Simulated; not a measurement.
# HgS: stress in a strained cell

Aim: deform HgS (equal xx and yy strain of -2 %) and compute stress, forces and field gradients with LAPW, PAW and all-electron datasets made for the crystal.

Computed with an electronic-structure code (DFT PBEsol, scalar-relativistic, unless a step's input says otherwise).

**1. The structure to begin with**

Symmetry: F-43m, No. 216, cubic system. The conventional cell has a = 5.858 Å, b = 5.858 Å, c = 5.858 Å, α = 90.00°, β = 90.00°, γ = 90.00°. Hg (site symmetry -43m) is surrounded by 4 S at 2.54 Å. S (site symmetry -43m) is surrounded by 4 Hg at 2.54 Å.

Structure file:

```cif
data_structure
_symmetry_space_group_name_H-M 'P 1'
_symmetry_Int_Tables_number 1
_cell_length_a 4.1422
_cell_length_b 4.1422
_cell_length_c 4.1422
_cell_angle_alpha 60.000
_cell_angle_beta 60.000
_cell_angle_gamma 60.000
_cell_volume 50.26
loop_
_atom_site_label
_atom_site_type_symbol
_atom_site_fract_x
_atom_site_fract_y
_atom_site_fract_z
_atom_site_occupancy
Hg1 Hg 0.00000 0.00000 0.00000 1
S1 S 0.75000 0.75000 0.75000 1
```

Atoms are numbered in the order of the input: Hg1, S2.

**2. After the deformation**

Space group F-43m before, I-4m2 after.

**3. Full-potential LAPW**

Contents of input.yaml:

```yaml
crystal:
  lattice:
    - [0.0, 2.87042, 2.929]
    - [2.87042, 0.0, 2.929]
    - [2.87042, 2.87042, 0.0]
  atoms:
    - { symbol: Hg, position: [0.0, 0.0, 0.0] }
    - { symbol: S, position: [0.75, 0.75, 0.75] }
kpoints:
  mp_grid: { grid: [8, 8, 8] }
  band_path:
    path:
      - [0.0, 0.0, 0.0]
      - [0.5, 0.0, 0.5]
      - [0.75, 0.25, 0.5]
      - [0.5, 0.5, 0.5]
      - [0.0, 0.0, 0.0]
      - [0.5, 0.5, 0.0]
      - [0.62995, 0.62995, 0.2599]
      - [0.37005, 0.37005, 0.7401]
      - [0.0, 0.0, 0.0]
    npoints: 5
scf:
  occupations: { method: fermi_dirac, width: 0.02 }
hamiltonian:
  xc: pbesol
  pseudopotentials: { kind: all_electron, lapw: { basis_error: 0.001 } }
output:
  forces: true
  stress: true
  eigenvalues: true
```

Launch:

```sh
> dft run input.yaml --threads 1 --pin off --max-ram 3072MiB --backend cpu --events-out ev --progress --plain --runs-dir out
```

What it wrote, cut to the lines that bear on the results:

```text
LAPW: plane waves up to 8.197 Å⁻¹, error target 1.0e-3 eV per atom; small_component_spin mean_spin; S in spheres of 1.078 Å, 14 of its electrons in bands, Dirac shells []; Hg in spheres of 1.425 Å, 44 of its electrons in bands, Dirac shells []
[...]
Pseudopotentials: kind: all_electron
Pseudopotential: Hg, LAPW, valence charge 44, Koelling and Harmon's equation, gaussian nucleus
Pseudopotential: S, LAPW, valence charge 14, Koelling and Harmon's equation, gaussian nucleus
Functional definition: PBEsol
[...]
Crystal: 2 atoms, lattice volume = 48.266 Å³
Basis set: ecut = 256.00649732827907 eV, 459 PW (Γ), exchange–correlation at level 2
Bands: 35, of which v1, the nominal top of the filled ones, is band 29 counted from 1 (28 counted from 0)
Symmetry: 8 space group operations
Space group: I-4m2 (ITA 119), of the structure as read, at distance tolerance 3.6e-5 Å
k-points: 59 of 512 (time reversal used)
[...]
SCF iter   1: F=—  HF=-544530.730395 eV  |F-HF|=—  |Δ(HF+E_count)|=         —  Δρ=3.32e-2  dr2=9.89e-1  ethr=1.70e-3  ⟨swp⟩=2.0  Hψ=12867  notcnv=0
[...]
the basis was enlarged: its passes take 140.6 KiB over the memory plan, 1 of 1 planned eigensolver slots
[...]
SCF iter   7: F=-544530.290781 eV  HF=-544530.290781 eV  |F-HF|=2.55e-8  |Δ(HF+E_count)|=   6.93e-8  Δρ=6.27e-6  dr2=1.35e-8  ethr=4.18e-10  ⟨swp⟩=3.0  Hψ=6078  notcnv=0
[...]
NSCF: frozen V_eff on 41 k-points
SCF converged after 7 iterations
Free energy (F): -544530.290781 eV
[...]
E sigma→0 (E₀):  -544530.290721 eV
Entropy (-TS):   -0.000120 eV (-0.060 meV/atom)
Fermi energy:    10.753609 eV
[...]
--- Forces (eV/Å), atoms counted from 1 ---
  atom   1  Hg     0.00000000     0.00000000    -0.00000000
  atom   2  S     -0.00000000    -0.00000000     0.00000000
[...]
--- Stress (GPa, compression-positive) ---
        3.478884       0.000000      -0.000000
        0.000000       3.478884       0.000000
       -0.000000       0.000000       3.232830
  P = ⅓ Tr σ = 3.3969 GPa (33.969 kbar)
--- Band table (eV; the first three rows and the last of 59) ---
[...]
```

It took 27 s on 1 thread of Intel Xeon Platinum 8488C (Sapphire Rapids), shared host; peak memory 0.41 GiB.

This run gives: pressure 3.40 GPa; no gap.

**4. PAW with frozen cores**

Contents of input.yaml:

```yaml
crystal:
  lattice:
    - [0.0, 2.87042, 2.929]
    - [2.87042, 0.0, 2.929]
    - [2.87042, 2.87042, 0.0]
  atoms:
    - { symbol: Hg, position: [0.0, 0.0, 0.0] }
    - { symbol: S, position: [0.75, 0.75, 0.75] }
kpoints:
  mp_grid: { grid: [8, 8, 8] }
scf:
  occupations: { method: fermi_dirac, width: 0.02 }
hamiltonian:
  xc: pbesol
  pseudopotentials: { kind: paw }
output:
  forces: true
  stress: true
  eigenvalues: true
  efg: { contact_densities: true }
```

Launch:

```sh
> dft run input.yaml --threads 1 --pin off --max-ram 3072MiB --backend cpu --events-out ev --progress --plain --runs-dir out
```

What it wrote, cut to the lines that bear on the results:

```text
Hg: output.efg is read without spin–orbit coupling, which moves field gradients at and beside such atoms by some per cent and up to a factor of two; PAW files take it under magnetization.noncollinear and magnetization.spin_orbit
[...]
Pseudopotentials: kind: paw
Pseudopotential: Hg, paw, valence charge 20, recommended cutoff 420 eV (normal)
Pseudopotential: S, paw, valence charge 6, recommended cutoff 420 eV (normal)
Functional definition: PBEsol
[...]
Crystal: 2 atoms, lattice volume = 48.266 Å³
Basis set: ecut = 420 eV, 941 PW (Γ), exchange–correlation on 60×60×60 points (8 copies of the dense FFT grid, shifted against one another)
Bands: 17, of which v1, the nominal top of the filled ones, is band 13 counted from 1 (12 counted from 0)
Symmetry: 8 space group operations
Space group: I-4m2 (ITA 119), of the structure as read, at distance tolerance 3.6e-5 Å
[...]
  atom   1  Hg    -0.00000000     0.00000000    -0.00000000
  atom   2  S      0.00000000     0.00000000     0.00000000
[...]
--- Stress (GPa, compression-positive) ---
        3.451604       0.000000      -0.000000
        0.000000       3.451604       0.000000
        0.000000       0.000000       3.204028
  P = ⅓ Tr σ = 3.3691 GPa (33.691 kbar)
--- PAW observables at the nuclei: V_zz in 10²¹ V/m², potentials from the cell's mean, atoms counted from 1 ---
  atom   1  Hg V_zz =    -1.317156   η = 0.0000   by run symmetry: allowed
            electrostatic potential = -16789.175427 V   contact ρ = 14111437.196266 e/Å³
  atom   2  S  V_zz =    +0.345012   η = 0.0000   by run symmetry: allowed
            electrostatic potential = -1635.336544 V   contact ρ = 19702.281499 e/Å³
--- Band table (eV; the first three rows and the last of 59) ---
  k-point 0: bands = ["-105.5976", "-54.0163", "-54.0163", "-54.0159", "-4.7477", "1.4608", "1.4767", "1.4767", "2.4560", "2.4843", "8.3384", "8.8005", "8.8704", "8.8704", "14.6735", "14.6895", "14.6895"]
[...]
```

Run time: 4.2 s. Hardware: 1 thread of Intel Xeon Platinum 8488C (Sapphire Rapids), shared host; peak memory 0.46 GiB.

This run gives: pressure 3.37 GPa; no gap; Vzz Hg1 -1.32 (η = 0.00), S2 0.35 (η = 0.00) (10²¹ V/m²).

**5. All-electron PAW on datasets made for the crystal**

input.yaml: that of step 4 with these lines changed.

```diff
@@ -14,3 +14,3 @@
   xc: pbesol
-  pseudopotentials: { kind: paw }
+  pseudopotentials: { kind: all_electron, datasets: crystal }
 output:
```

Launch:

```sh
> dft run input.yaml --threads 1 --pin off --max-ram 3072MiB --backend cpu --events-out ev --progress --plain --runs-dir out
```

What it wrote, cut to the lines that bear on the results:

```text
[...]
Hg: output.efg is read without spin–orbit coupling, which moves field gradients at and beside such atoms by some per cent and up to a factor of two; PAW files take it under magnetization.noncollinear and magnetization.spin_orbit
[...]
Pseudopotentials: kind: all_electron
Pseudopotential: Hg, paw, valence charge 20, recommended cutoff 260 eV (normal), Koelling and Harmon's equation, gaussian nucleus
Pseudopotential: S, paw, valence charge 6, recommended cutoff 260 eV (normal), Koelling and Harmon's equation, gaussian nucleus
Functional definition: PBEsol
[...]
Crystal: 2 atoms, lattice volume = 48.266 Å³
Basis set: ecut = 260 eV, 459 PW (Γ), exchange–correlation on 48×48×48 points (8 copies of the dense FFT grid, shifted against one another)
Bands: 13, of which v1, the nominal top of the filled ones, is band 9 counted from 1 (8 counted from 0)
Symmetry: 8 space group operations
[...]
  atom   1  Hg     0.00000000    -0.00000000    -0.00000000
  atom   2  S      0.00000000     0.00000000    -0.00000000
[...]
--- Stress (GPa, compression-positive) ---
        3.476325       0.000000      -0.000000
       -0.000000       3.476325       0.000000
       -0.000000       0.000000       3.230081
  P = ⅓ Tr σ = 3.3942 GPa (33.942 kbar)
  It holds what live shells' own plane waves past their cutoff add
--- PAW observables at the nuclei: V_zz in 10²¹ V/m², potentials from the cell's mean, atoms counted from 1 ---
  atom   1  Hg V_zz =    -1.300493   η = 0.0000   by run symmetry: allowed
            electrostatic potential = -16785.989696 V   contact ρ = 14102465.007714 e/Å³
  atom   2  S  V_zz =    +0.346334   η = 0.0000   by run symmetry: allowed
            electrostatic potential = -1633.909563 V   contact ρ = 19720.223016 e/Å³
--- Band table (eV; the first three rows and the last of 59) ---
  k-point 0: bands = ["-2.8644", "3.3430", "3.3588", "3.3588", "4.3378", "4.3662", "10.2214", "10.6826", "10.7525", "10.7525", "16.5569"]
[...]
```

Wall time 10 s (1 thread of Intel Xeon Platinum 8488C (Sapphire Rapids), shared host); peak memory 0.63 GiB.

This run gives: pressure 3.39 GPa; no gap; Vzz Hg1 -1.30 (η = 0.00), S2 0.35 (η = 0.00) (10²¹ V/m²).

**6. Stress and forces compared**

Stress (GPa, compression positive):

```tsv
method	xx	yy	zz	yz	xz	xy
LAPW	3.48	3.48	3.23	0.00	0.00	0.00
PAW	3.45	3.45	3.20	0.00	0.00	0.00
crystal datasets	3.48	3.48	3.23	0.00	0.00	0.00
```

```
          method  pressure (GPa)  Vzz Hg1 (10²¹ V/m²)  Vzz S2 (10²¹ V/m²)  SCF cycles, all passes
            LAPW            3.40                    –                   –                       7
             PAW            3.37                -1.32                0.35                       6
crystal datasets            3.39                -1.30                0.35                       8
```

**7. Results**

```
                                 quantity                                           value
                                 pressure  LAPW 3.40, PAW 3.37, crystal datasets 3.39 GPa
largest shear or deviatoric stress (LAPW)                                        0.16 GPa
```

**Reading.** The largest part of the stress beyond the pressure is 0.16 GPa in size, in the zz component; the atoms are carried along and not relaxed. No run of the undeformed cell stands beside it, so the pressure holds what the given cell had before the change. PAW: stress within 0.03 GPa of LAPW. Crystal datasets: stress within 0.01 GPa of LAPW. Spin-orbit coupling is left out, though the cell holds Hg; in elements this heavy it can shift bands and gaps by tenths of an eV.
